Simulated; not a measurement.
# MoPt: which structure is lowest, part 2 of 3

Aim: relax 3 candidate structures of MoPt by the same steps and rank them by energy.

DFT PBE, scalar-relativistic, plane waves, PAW.

## 4. Changing settings: ecutwfc 500 eV, chi_scale 0.0

File input.yaml:

```yaml
crystal:
  lattice:
    - [4.5012860752, 0.0, 0.0]
    - [0.0, 2.7495974339, 0.0]
    - [0.0, 0.0, 4.9691684488]
  atoms:
    - { symbol: Mo, position: [0.25, 0.0, 0.1631176205] }
    - { symbol: Mo, position: [0.75, 0.0, 0.8368823795] }
    - { symbol: Pt, position: [0.25, 0.5, 0.6646027006] }
    - { symbol: Pt, position: [0.75, 0.5, 0.3353972994] }
basis:
  ecutwfc: "500 eV"
kpoints:
  mp_grid: { grid: [10, 16, 10] }
hamiltonian:
  xc: pbe
scf:
  occupations: { method: gaussian, width: 0.1 }
  initial_density: { chi_scale: 0.0 }
output:
  forces: true
  eigenvalues: true
  stress: true
```

On the command line:

```sh
dft run input.yaml --threads 1 --pin off --max-ram 2560MiB --backend cpu --events-out ev --progress --plain --runs-dir out
```

What it wrote (excerpt; [...] marks lines left out):

```text
Warning: RAYON_NUM_THREADS=1 ignored (pool sized by the plan → 1); use --threads N
[...]
[... 4 set-up lines as earlier in the session ...]
[...]
Crystal: 4 atoms, lattice volume = 61.502 Å³
[...]
--- Forces (eV/Å), atoms counted from 1 ---
  atom   1  Mo     0.00000000     0.00000000    -0.00111644
  atom   2  Mo     0.00000000     0.00000000     0.00111644
  atom   3  Pt     0.00000000     0.00000000     0.00017806
  atom   4  Pt     0.00000000     0.00000000    -0.00017806
[...]
--- Stress (GPa, compression-positive) ---
       -0.033089       0.000000       0.000000
        0.000000      -0.014915       0.000000
        0.000000       0.000000      -0.022854
  P = ⅓ Tr σ = -0.0236 GPa (-0.236 kbar)
--- Band table (eV; the first three rows and the last of 324) ---
[...]
```

It took 65 s on 1 thread of Intel Xeon Platinum 8259CL at 2.50GHz (Skylake/Cascade Lake), shared host; peak memory 0.86 GiB.

```tsv
run	ending	energy change	pressure (GPa)	gap (eV)	force (eV/Å)	cycles	time
step 3	converged	0	0.0	0.00	0.00	-	4.2 min
variant	converged	-1.3 meV/atom	0.0	0.00	0.00	8	65 s
```

Changing the cutoff and start moves the energy by -1.3 meV/atom. More plane waves (500 against 420 eV) lower the energy, so the reference carries about that much basis error.

## 5. Candidate B: structure listed in a database for this formula (P-6m2, No. 187)

It takes space group P-6m2 (No. 187, hexagonal). The conventional cell has a = 2.821 Å, b = 2.821 Å, c = 4.527 Å, α = 90.00°, β = 90.00°, γ = 120.00°. Mo (site symmetry -6m2) is surrounded by 6 Pt at 2.79 Å and 6 Mo at 2.82 Å. Pt (site symmetry -6m2) has 6 Mo at 2.79 Å and 6 Pt at 2.82 Å as nearest neighbours.

```
CELL_PARAMETERS angstrom
2.82147 0.00000 0.00000
-1.41074 2.44347 0.00000
0.00000 0.00000 4.52709
ATOMIC_POSITIONS crystal
Mo 0.66667 0.33333 0.00000
Pt 0.33333 0.66667 0.50000
```

## 6. Probe: one point at the start (candidate B)

File input.yaml:

```yaml
crystal:
  lattice:
    - [2.8214747274, 0.0, 0.0]
    - [-1.4107373637, 2.44346879, 0.0]
    - [0.0, 0.0, 4.527088]
  atoms:
    - { symbol: Mo, position: [0.66666667, 0.33333333, 0.0] }
    - { symbol: Pt, position: [0.33333333, 0.66666667, 0.5] }
basis:
  ecutwfc: 420
kpoints:
  mp_grid: { grid: [6, 6, 4] }
hamiltonian:
  xc: pbe
scf:
  occupations: { method: gaussian, width: 0.1 }
  lower_state_search: "off"
output:
  forces: true
  stress: true
  eigenvalues: true
```

On the command line:

```sh
dft run input.yaml --threads 1 --pin off --max-ram 2560MiB --backend cpu --events-out ev --progress --plain --runs-dir out
```

What it wrote (excerpt; [...] marks lines left out):

```text
[...]
SCF converged after 7 iterations
Free energy (F): -17479.321568 eV
[...]
E sigma→0 (E₀):  -17479.313434 eV
Entropy (-TS):   -0.016267 eV (-8.134 meV/atom)
Fermi energy:    22.027926 eV
[...]
--- Forces (eV/Å), atoms counted from 1 ---
  atom   1  Mo     0.00000000    -0.00000000     0.00000000
  atom   2  Pt     0.00000000     0.00000000     0.00000000
[...]
--- Stress (GPa, compression-positive) ---
       -3.252952       0.000000       0.000000
        0.000000      -3.252952       0.000000
        0.000000       0.000000       2.305587
  P = ⅓ Tr σ = -1.4001 GPa (-14.001 kbar)
--- Band table (eV; the first three rows and the last of 21) ---
  k-point 0: bands = ["-77.0776", "-39.1237", "-31.3663", "-31.0998", "-31.0998", "-13.2926", "-12.5864", "-12.5864", "12.7105", "15.6478", "18.1138", "18.1138", "19.5522", "19.5655", "19.5655", "21.3425", "21.3425", "22.2777", "24.1084", "24.1084"]
[...]
```

Run time: 1.9 s. Hardware: 1 thread of Intel Xeon Platinum 8259CL at 2.50GHz (Skylake/Cascade Lake), shared host; peak memory 0.35 GiB.

From the probe: pressure -1.4 GPa, largest force 0.00 eV/Å, gap on this mesh none (metal). The gap decides the next run's mesh: 24×24×12 points.

## 7. Full relaxation (candidate B)

input.yaml: that of step 6 with these lines changed.

```diff
@@ -11,3 +11,3 @@
 kpoints:
-  mp_grid: { grid: [6, 6, 4] }
+  mp_grid: { grid: [24, 24, 12] }
 hamiltonian:
@@ -16,3 +16,2 @@
   occupations: { method: gaussian, width: 0.1 }
-  lower_state_search: "off"
 output:
@@ -21 +20,6 @@
   eigenvalues: true
+relax:
+  adjacent_minimum: "off"
+  f_tol: 0.01
+  max_steps: 80
+  cell: { stress_tol: 0.05 }
```

On the command line:

```sh
dft run input.yaml --threads 1 --pin off --max-ram 2560MiB --backend cpu --events-out ev --progress --plain --runs-dir out
```

What it wrote:

```text
Warning: RAYON_NUM_THREADS=1 ignored (pool sized by the plan → 1); use --threads N
[... 9 set-up lines as earlier in the session ...]
Crystal: 2 atoms, lattice volume = 31.211 Å³
Basis set: ecut = 420 eV, 615 PW (Γ), exchange–correlation on 40×40×64 points (8 copies of the dense FFT grid, shifted against one another)
Bands: 20, of which v1, the nominal top of the filled ones, is band 16 counted from 1 (15 counted from 0)
Symmetry: 12 space group operations
Space group: P-6m2 (ITA 187), of the structure as read, at distance tolerance 3.1e-5 Å
k-points: 427 of 6912 (time reversal used)
[... 8 set-up lines as earlier in the session ...]
SCF iter   1: F=—  HF=-17479.366381 eV  |F-HF|=—  |Δ(HF+E_count)|=         —  Δρ=8.28e-3  dr2=7.24e-3  ethr=1.77e-3  ⟨swp⟩=4.7  Hψ=33833  notcnv=0
preconditioner: auto → none  [metal: Δε(μ)=0.007 eV  Ē_g=6.154 eV  σ=0.100 eV  W_gap=0.04  n_scr=8 (ndim 8)  ℏωp=26.6 eV  f_vac=0.000  D(μ)=1.56/eV (n_scr^D=22)  sad-step TF]
SCF iter   2: F=—  HF=-17479.369139 eV  |F-HF|=—  |Δ(HF+E_count)|=   2.76e-3  Δρ=4.79e-3  dr2=3.13e-3  ethr=2.26e-5  ⟨swp⟩=2.0  Hψ=14291  notcnv=0
SCF iter   3: F=—  HF=-17479.369790 eV  |F-HF|=—  |Δ(HF+E_count)|=   6.51e-4  Δρ=2.99e-4  dr2=3.21e-5  ethr=9.77e-6  ⟨swp⟩=2.1  Hψ=11852  notcnv=0
SCF iter   4: F=—  HF=-17479.369793 eV  |F-HF|=—  |Δ(HF+E_count)|=   3.33e-6  Δρ=6.25e-5  dr2=9.66e-7  ethr=1.00e-7  ⟨swp⟩=2.2  Hψ=14144  notcnv=0
iter 5 did not close the SCF: its close was put off for the readings that it lacked (scf_convergence_deferred on its scf_iter line)
SCF iter   5: F=-17479.369793 eV  HF=-17479.369793 eV  |F-HF|=6.90e-9  |Δ(HF+E_count)|=   1.87e-7  Δρ=1.48e-5  dr2=3.51e-8  ethr=3.02e-9  ⟨swp⟩=2.2  Hψ=13604  notcnv=0
SCF iter   6: F=-17479.369793 eV  HF=-17479.369793 eV  |F-HF|=1.07e-9  |Δ(HF+E_count)|=   2.63e-9  Δρ=3.00e-6  dr2=2.21e-9  ethr=1.10e-10  ⟨swp⟩=2.2  Hψ=29163  notcnv=0
SCF 1 converged in 6 iterations: F = -17479.369793 eV  dr2 = 2.21e-9
relax step   1: F+E_penalty+E_count = -17479.36979306 eV  Δ(F+E_penalty+E_count) = +0.000e0 eV  max|allowed force component| = 4.626e-17 eV/Å  Δτ_max = 0.0000 Å  P = -1.768 GPa  Ω = 31.211 Å³  (6 SCF iters, dr2 threshold 1.00e-7 eV, accepted)
Crystal: 2 atoms, lattice volume = 30.534 Å³
Basis set: ecut = 420 eV, 603 PW (Γ), exchange–correlation on 40×40×64 points (8 copies of the dense FFT grid, shifted against one another)
[... 2 set-up lines as earlier in the session ...]
iter 1 solved again at ethr=9.39e-5 eV; its pass at ethr=3.10e-3 eV (dr2=3.01e-2 eV) is discarded
SCF iter   1: F=—  HF=-17479.368495 eV  |F-HF|=—  |Δ(HF+E_count)|=         —  Δρ=5.71e-3  dr2=2.75e-2  ethr=9.39e-5  ⟨swp⟩=1.0  Hψ=43870  notcnv=0
preconditioner: auto → none  [metal: Δε(μ)=0.002 eV  Ē_g=6.286 eV  σ=0.100 eV  W_gap=0.01  n_scr=8 (ndim 8)  ℏωp=26.9 eV  f_vac=0.000  D(μ)=1.69/eV (n_scr^D=22)]
SCF iter   2: F=—  HF=-17479.366040 eV  |F-HF|=—  |Δ(HF+E_count)|=   2.46e-3  Δρ=2.05e-3  dr2=3.33e-3  ethr=8.60e-5  ⟨swp⟩=1.0  Hψ=8540  notcnv=0
SCF iter   3: F=—  HF=-17479.365697 eV  |F-HF|=—  |Δ(HF+E_count)|=   3.44e-4  Δρ=3.54e-4  dr2=8.21e-5  ethr=1.04e-5  ⟨swp⟩=1.0  Hψ=8549  notcnv=0
SCF iter   4: F=—  HF=-17479.365688 eV  |F-HF|=—  |Δ(HF+E_count)|=   8.27e-6  Δρ=6.43e-5  dr2=8.05e-7  ethr=2.56e-7  ⟨swp⟩=1.5  Hψ=8898  notcnv=0
iter 5 did not close the SCF: its close was put off for the readings that it lacked (scf_convergence_deferred on its scf_iter line)
SCF iter   5: F=-17479.365689 eV  HF=-17479.365689 eV  |F-HF|=5.86e-9  |Δ(HF+E_count)|=   1.92e-7  Δρ=1.48e-5  dr2=2.51e-8  ethr=2.52e-9  ⟨swp⟩=2.2  Hψ=13504  notcnv=0
SCF iter   6: F=-17479.365689 eV  HF=-17479.365689 eV  |F-HF|=4.98e-10  |Δ(HF+E_count)|=   1.24e-8  Δρ=2.92e-6  dr2=1.51e-9  ethr=7.83e-11  ⟨swp⟩=2.0  Hψ=26497  notcnv=0
SCF 2 converged in 6 iterations: F = -17479.365689 eV  dr2 = 1.51e-9
relax step   2: F+E_penalty+E_count = -17479.36568855 eV  Δ(F+E_penalty+E_count) = +4.105e-3 eV  max|allowed force component| = 3.701e-17 eV/Å  Δτ_max = 0.0000 Å  P = +4.043 GPa  Ω = 30.534 Å³  energy of the carried Pulay correction = +2.397e-4 eV  (6 SCF iters, dr2 threshold 2.00e-7 eV, rejected (line search))
Crystal: 2 atoms, lattice volume = 30.994 Å³
iter 1 solved again at ethr=3.73e-5 eV; its pass at ethr=3.10e-3 eV (dr2=1.19e-2 eV) is discarded
SCF iter   1: F=—  HF=-17479.373022 eV  |F-HF|=—  |Δ(HF+E_count)|=         —  Δρ=3.79e-3  dr2=1.24e-2  ethr=3.73e-5  ⟨swp⟩=1.0  Hψ=42519  notcnv=0
preconditioner: auto → none  [metal: Δε(μ)=0.005 eV  Ē_g=6.221 eV  σ=0.100 eV  W_gap=0.03  n_scr=8 (ndim 8)  ℏωp=26.7 eV  f_vac=0.000  D(μ)=1.59/eV (n_scr^D=22)]
SCF iter   2: F=—  HF=-17479.371875 eV  |F-HF|=—  |Δ(HF+E_count)|=   1.15e-3  Δρ=1.33e-3  dr2=1.44e-3  ethr=3.73e-5  ⟨swp⟩=1.0  Hψ=8540  notcnv=0
SCF iter   3: F=—  HF=-17479.371725 eV  |F-HF|=—  |Δ(HF+E_count)|=   1.50e-4  Δρ=2.02e-4  dr2=2.18e-5  ethr=4.49e-6  ⟨swp⟩=1.0  Hψ=8551  notcnv=0
SCF iter   4: F=—  HF=-17479.371722 eV  |F-HF|=—  |Δ(HF+E_count)|=   2.71e-6  Δρ=4.30e-5  dr2=2.55e-7  ethr=6.81e-8  ⟨swp⟩=2.2  Hψ=10837  notcnv=0
SCF iter   5: F=—  HF=-17479.371723 eV  |F-HF|=—  |Δ(HF+E_count)|=   9.46e-7  Δρ=8.89e-6  dr2=1.05e-8  ethr=7.98e-10  ⟨swp⟩=2.0  Hψ=14199  notcnv=0
SCF iter   6: F=—  HF=-17479.371723 eV  |F-HF|=—  |Δ(HF+E_count)|=   4.45e-9  Δρ=2.19e-6  dr2=6.75e-10  ethr=3.27e-11  ⟨swp⟩=2.1  Hψ=13885  notcnv=0
SCF iter   7: F=-17479.371723 eV  HF=-17479.371723 eV  |F-HF|=3.64e-12  |Δ(HF+E_count)|=  1.06e-10  Δρ=3.52e-7  dr2=1.03e-11  ethr=1.00e-12  ⟨swp⟩=4.0  Hψ=41909  notcnv=0
SCF 3 converged in 7 iterations: F = -17479.371723 eV  dr2 = 1.03e-11
relax step   3: F+E_penalty+E_count = -17479.37172276 eV  Δ(F+E_penalty+E_count) = -1.930e-3 eV  max|allowed force component| = 2.776e-17 eV/Å  Δτ_max = 0.0000 Å  P = -0.017 GPa  Ω = 30.994 Å³  energy of the carried Pulay correction = +7.386e-5 eV  (7 SCF iters, accepted)
Crystal: 2 atoms, lattice volume = 30.989 Å³
iter 1 solved again at ethr=7.95e-9 eV; its pass at ethr=3.10e-3 eV (dr2=2.54e-6 eV) is discarded
SCF iter   1: F=—  HF=-17479.371734 eV  |F-HF|=—  |Δ(HF+E_count)|=         —  Δρ=6.62e-5  dr2=1.71e-6  ethr=7.95e-9  ⟨swp⟩=2.1  Hψ=41882  notcnv=0
preconditioner: auto → none  [metal: Δε(μ)=0.003 eV  Ē_g=6.201 eV  σ=0.100 eV  W_gap=0.01  n_scr=8 (ndim 8)  ℏωp=26.7 eV  f_vac=0.000  D(μ)=1.63/eV (n_scr^D=22)]
SCF iter   2: F=—  HF=-17479.371733 eV  |F-HF|=—  |Δ(HF+E_count)|=   1.55e-6  Δρ=2.49e-5  dr2=1.52e-7  ethr=5.34e-9  ⟨swp⟩=1.0  Hψ=8578  notcnv=0
iter 3 did not close the SCF: its close was put off for the readings that it lacked (scf_convergence_deferred on its scf_iter line)
SCF iter   3: F=-17479.371733 eV  HF=-17479.371733 eV  |F-HF|=4.43e-9  |Δ(HF+E_count)|=   9.29e-9  Δρ=6.87e-6  dr2=1.05e-8  ethr=4.75e-10  ⟨swp⟩=2.4  Hψ=12642  notcnv=0
iter 4 did not close the SCF: its close was put off for the readings that it lacked (scf_convergence_deferred on its scf_iter line)
SCF iter   4: F=-17479.371733 eV  HF=-17479.371733 eV  |F-HF|=1.82e-11  |Δ(HF+E_count)|=  3.27e-10  Δρ=1.23e-6  dr2=1.84e-10  ethr=3.27e-11  ⟨swp⟩=2.2  Hψ=12953  notcnv=0
iter 5 did not close the SCF: its close was put off for the readings that it lacked (scf_convergence_deferred on its scf_iter line)
SCF iter   5: F=-17479.371733 eV  HF=-17479.371733 eV  |F-HF|=0.00e0  |Δ(HF+E_count)|=  5.82e-11  Δρ=1.99e-7  dr2=5.50e-12  ethr=1.00e-12  ⟨swp⟩=1.0  Hψ=8700  notcnv=0
SCF iter   6: F=-17479.371733 eV  HF=-17479.371733 eV  |F-HF|=0.00e0  |Δ(HF+E_count)|=  3.64e-12  Δρ=4.42e-8  dr2=6.17e-13  ethr=1.00e-12  ⟨swp⟩=1.0  Hψ=18788  notcnv=0
SCF 4 converged in 6 iterations: F = -17479.371733 eV  dr2 = 6.17e-13
relax step   4: F+E_penalty+E_count = -17479.37173290 eV  Δ(F+E_penalty+E_count) = -1.014e-5 eV  max|allowed force component| = 2.776e-17 eV/Å  Δτ_max = 0.0000 Å  P = +0.020 GPa  Ω = 30.989 Å³  energy of the carried Pulay correction = +7.495e-5 eV  (6 SCF iters, dr2 threshold 3.75e-8 eV, accepted)
[... 1 set-up line as earlier in the session ...]
iter 1 solved again at ethr=2.11e-8 eV; its pass at ethr=3.10e-3 eV (dr2=6.76e-6 eV) is discarded
SCF iter   1: F=—  HF=-17479.371657 eV  |F-HF|=—  |Δ(HF+E_count)|=         —  Δρ=1.96e-5  dr2=1.85e-8  ethr=2.11e-8  ⟨swp⟩=3.1  Hψ=58124  notcnv=0
preconditioner: auto → none  [metal: Δε(μ)=0.003 eV  Ē_g=6.201 eV  σ=0.100 eV  W_gap=0.02  n_scr=8 (ndim 8)  ℏωp=26.7 eV  f_vac=0.000  D(μ)=1.63/eV (n_scr^D=22)]
SCF iter   2: F=—  HF=-17479.371657 eV  |F-HF|=—  |Δ(HF+E_count)|=   4.06e-7  Δρ=9.28e-6  dr2=3.76e-9  ethr=5.79e-11  ⟨swp⟩=2.0  Hψ=15272  notcnv=0
SCF iter   3: F=—  HF=-17479.371657 eV  |F-HF|=—  |Δ(HF+E_count)|=   2.79e-9  Δρ=1.24e-6  dr2=2.23e-10  ethr=1.18e-11  ⟨swp⟩=2.0  Hψ=14451  notcnv=0
iter 4 did not close the SCF: its close was put off for the readings that it lacked (scf_convergence_deferred on its scf_iter line)
SCF iter   4: F=-17479.371657 eV  HF=-17479.371657 eV  |F-HF|=0.00e0  |Δ(HF+E_count)|=  5.46e-11  Δρ=3.57e-7  dr2=1.12e-11  ethr=1.00e-12  ⟨swp⟩=2.2  Hψ=15518  notcnv=0
iter 5 did not close the SCF: its close was put off for the readings that it lacked (scf_convergence_deferred on its scf_iter line)
SCF iter   5: F=-17479.371657 eV  HF=-17479.371657 eV  |F-HF|=0.00e0  |Δ(HF+E_count)|=  3.64e-12  Δρ=4.15e-8  dr2=3.70e-13  ethr=1.00e-12  ⟨swp⟩=1.0  Hψ=8540  notcnv=0
iter 6 did not close the SCF: its close was put off for the readings that it lacked (scf_convergence_deferred on its scf_iter line)
SCF iter   6: F=-17479.371657 eV  HF=-17479.371657 eV  |F-HF|=7.28e-12  |Δ(HF+E_count)|=  7.28e-12  Δρ=8.93e-9  dr2=1.44e-14  ethr=1.00e-12  ⟨swp⟩=1.0  Hψ=8540  notcnv=0
iter 7 did not close the SCF: its close was put off for the readings that it lacked (scf_convergence_deferred on its scf_iter line)
SCF iter   7: F=-17479.371657 eV  HF=-17479.371657 eV  |F-HF|=3.64e-12  |Δ(HF+E_count)|=  7.28e-12  Δρ=1.80e-9  dr2=4.96e-16  ethr=1.00e-12  ⟨swp⟩=1.0  Hψ=8540  notcnv=0
SCF iter   8: F=-17479.371657 eV  HF=-17479.371657 eV  |F-HF|=7.28e-12  |Δ(HF+E_count)|=  7.28e-12  Δρ=4.44e-10  dr2=3.52e-17  ethr=1.00e-12  ⟨swp⟩=1.8  Hψ=19990  notcnv=0
SCF 5 converged in 8 iterations: F = -17479.371657 eV  dr2 = 3.52e-17
relax step   5: F+E_penalty+E_count = -17479.37165663 eV  Δ(F+E_penalty+E_count) = +7.627e-5 eV  max|allowed force component| = 3.701e-17 eV/Å  Δτ_max = 0.0000 Å  P = +0.021 GPa  Ω = 30.989 Å³  stress off target by 4.24e-2 GPa  SCF on the basis re-selected at this cell (its energy is not comparable with the rows above)  (8 SCF iters)
basis re-selected at this cell: Δ(F+E_penalty+E_count) = +7.627e-5 eV, ΔP = +0.002 GPa vs the last step (what re-selecting the basis moved, of the pressure what is left beyond the Pulay correction that the steps carried, after the strain that the cell walked since its last selection, with what the two solves' SCF thresholds leave and, on support functions, any second-order correction that the steps lacked; it is no measure of the basis error at this ecutwfc). This SCF's stress stands 4.24e-2 GPa from its target on what of the cell is left free (relax.cell.stress_tol is 5.00e-2 GPa) and its largest allowed force component is 3.70e-17 eV/Å (relax.f_tol is 1.00e-2 eV/Å): within both
SCF converged after 8 iterations
Free energy (F): -17479.371657 eV
Harris-Foulkes:  -17479.371657 eV  (|F-HF|=7.28e-12)
Internal energy: -17479.363510 eV  (E = F + TS)
E sigma→0 (E₀):  -17479.367583 eV
Entropy (-TS):   -0.008147 eV (-4.073 meV/atom)
Fermi energy:    22.157319 eV
--- Per-component energies (eV) ---
  E_band       = -198.822542
  E_kinetic    = 1078.127186
  E_local      = -2349.515536  (includes V_loc(G=0)·N_el)
  E_nonlocal   = 340.999684
  E_hartree    = 848.002319
  E_xc         = -445.751538
  E_vxc        = -532.510805  (∫ρ·V_xc dr)
  E_paw        = -12654.739485  (= ΣΔE_a)
  E_vpaw       = -431.927946  (= ΣTr[D̂ρ^β])
  E_aug_tail   = 0.000237  (compensation charges beyond the density's cutoff)
  E_ewald      = -4296.486377
  E_smearing   = -0.008147  (= −TS)
  E_closure    = 0.000000  (closes the sum)
  Σ components = -17479.371657   (vs F -17479.371657, Δ=0.00e0)
--- Forces (eV/Å), atoms counted from 1 ---
  atom   1  Mo     0.00000000    -0.00000000     0.00000000
  atom   2  Pt     0.00000000     0.00000000     0.00000000
  max |Σ_I F_I| component: 2.78e-17 eV/Å
--- Stress (GPa, compression-positive) ---
        0.010870      -0.000000       0.000000
        0.000000       0.010870       0.000000
        0.000000       0.000000       0.042438
  P = ⅓ Tr σ = 0.0214 GPa (0.214 kbar)
--- Band table (eV; the first three rows and the last of 427) ---
  k-point 0: bands = ["-76.8488", "-38.9892", "-31.1814", "-30.8461", "-30.8461", "-13.1723", "-12.4228", "-12.4228", "12.8681", "15.7886", "18.3512", "18.3512", "19.6427", "19.7980", "19.7980", "21.4815", "21.4815", "22.4008", "24.2870", "24.2870"]
  k-point 1: bands = ["-76.8488", "-38.9893", "-31.1808", "-30.8461", "-30.8461", "-13.1745", "-12.4228", "-12.4228", "12.9299", "15.8162", "18.3397", "18.3397", "19.5897", "19.7817", "19.7817", "21.5232", "21.5232", "22.1689", "24.2910", "24.2910"]
  k-point 2: bands = ["-76.8488", "-38.9898", "-31.1793", "-30.8461", "-30.8461", "-13.1805", "-12.4229", "-12.4229", "13.1070", "15.8988", "18.3105", "18.3105", "19.4249", "19.7345", "19.7345", "21.5987", "21.6427", "21.6427", "24.2962", "24.2962"]
  k-point 426: bands = ["-76.8283", "-38.8084", "-31.1343", "-31.0673", "-31.0641", "-13.1580", "-13.1579", "-13.0000", "16.9252", "17.0562", "17.4671", "17.6046", "18.0480", "20.5514", "20.9872", "21.5970", "22.3663", "24.3387", "28.5365", "29.6303"]
--- Relaxed structure (4 steps of the walk, 3 accepted, 1 SCFs on fresh bases) ---
  F+E_penalty+E_count = -17479.37165663 eV   max|allowed force component| = 3.701e-17 eV/Å   (the final SCF, on the basis selected at the relaxed cell)
  cell:  # Å, volume = 30.9895 Å³
    - [2.809314070822249, 0.0, 0.0]
    - [-1.4046570354111245, 2.432937352541143, 0.0]
    - [0.0, 0.0, 4.5340170466893195]
  atoms:
    - { symbol: Mo, position: [0.6666666666666667, 0.33333333333333337, 0.0] }
    - { symbol: Pt, position: [0.33333333333333337, 0.6666666666666667, 0.5] }
```

Run time: 2.6 min. Hardware: 1 thread of Intel Xeon Platinum 8259CL at 2.50GHz (Skylake/Cascade Lake), shared host; peak memory 0.64 GiB.

Relaxation path:

```
step  energy from step 1 (eV/cell)  largest force component (eV/Å)  pressure (GPa)  volume (Å³)
   1                        0.0000                          0.0000           -1.77        31.21
   2                        0.0041                          0.0000            4.04        30.53
   3                       -0.0019                          0.0000           -0.02        30.99
   4                       -0.0019                          0.0000            0.02        30.99
   5                       -0.0019                          0.0000            0.02        30.99
```

Step 1 is the start. Step 5 repeats the geometry before it on a plane-wave basis chosen anew for that cell, so its energy need not be comparable with the rows above. Step 2 was tried and not accepted.

|  | before | after | change |
| --- | --- | --- | --- |
| a (Å) | 2.821 | 2.809 | -0.4 % |
| b (Å) | 2.821 | 2.809 | -0.4 % |
| c (Å) | 4.527 | 4.534 | +0.2 % |
| volume (Å³/atom) | 15.61 | 15.49 | -0.7 % |
| shortest distance (Å) | 2.789 | 2.787 | 0.0 % |
| space group (0.01 Å) | P-6m2 | P-6m2 | same |

Forces and stress were held to the start's 12 operations: a distortion of lower symmetry was not tested.

## 8. Candidate C: NaTl (B32) type (Fd-3m, No. 227)

The structure is cubic, space group Fd-3m (No. 227). The conventional cell has a = 6.316 Å, b = 6.316 Å, c = 6.316 Å, α = 90.00°, β = 90.00°, γ = 90.00°. Mo (site symmetry -43m) has 4 Mo at 2.73 Å and 4 Pt at 2.73 Å as nearest neighbours. Pt (site symmetry -43m) has 4 Mo at 2.73 Å and 4 Pt at 2.73 Å as nearest neighbours.

```
Mo Pt
1.0
     0.00000    3.15780    3.15780
     3.15780    0.00000    3.15780
     3.15780    3.15780    0.00000
Mo Pt
2 2
Direct
  0.50000 0.50000 0.50000
  0.75000 0.75000 0.75000
  0.00000 0.00000 0.00000
  0.25000 0.25000 0.25000
```

## 9. A first look at the start (candidate C)

File input.yaml:

```yaml
crystal:
  lattice:
    - [0.0, 3.1577964811, 3.1577964811]
    - [3.1577964811, 0.0, 3.1577964811]
    - [3.1577964811, 3.1577964811, 0.0]
  atoms:
    - { symbol: Mo, position: [0.5, 0.5, 0.5] }
    - { symbol: Mo, position: [0.75, 0.75, 0.75] }
    - { symbol: Pt, position: [0.0, 0.0, 0.0] }
    - { symbol: Pt, position: [0.25, 0.25, 0.25] }
basis:
  ecutwfc: 420
kpoints:
  mp_grid: { grid: [6, 6, 6] }
hamiltonian:
  xc: pbe
scf:
  occupations: { method: gaussian, width: 0.1 }
  lower_state_search: "off"
output:
  forces: true
  stress: true
  eigenvalues: true
```

On the command line:

```sh
dft run input.yaml --threads 1 --pin off --max-ram 2560MiB --backend cpu --events-out ev --progress --plain --runs-dir out
```

What it wrote (excerpt; [...] marks lines left out):

```text
Warning: RAYON_NUM_THREADS=1 ignored (pool sized by the plan → 1); use --threads N
[...]
[... 4 set-up lines as earlier in the session ...]
[...]
Crystal: 4 atoms, lattice volume = 62.977 Å³
[...]
--- Forces (eV/Å), atoms counted from 1 ---
  atom   1  Mo     0.00000000     0.00000000     0.00000000
  atom   2  Mo     0.00000000     0.00000000     0.00000000
  atom   3  Pt     0.00000000    -0.00000000     0.00000000
  atom   4  Pt     0.00000000    -0.00000000    -0.00000000
[...]
--- Stress (GPa, compression-positive) ---
        0.027310       0.000000       0.000000
       -0.000000       0.027310       0.000000
       -0.000000       0.000000       0.027310
  P = ⅓ Tr σ = 0.0273 GPa (0.273 kbar)
--- Band table (eV; the first three rows and the last of 16) ---
[...]
```

Run time: 3.4 s. Hardware: 1 thread of Intel Xeon Platinum 8259CL at 2.50GHz (Skylake/Cascade Lake), shared host; peak memory 0.4 GiB.

The probe gives pressure 0.0 GPa, largest force 0.00 eV/Å, gap on this mesh none (metal). By this gap the next run takes a mesh of 12×12×12.

(Part 2 of 3 ends here.)
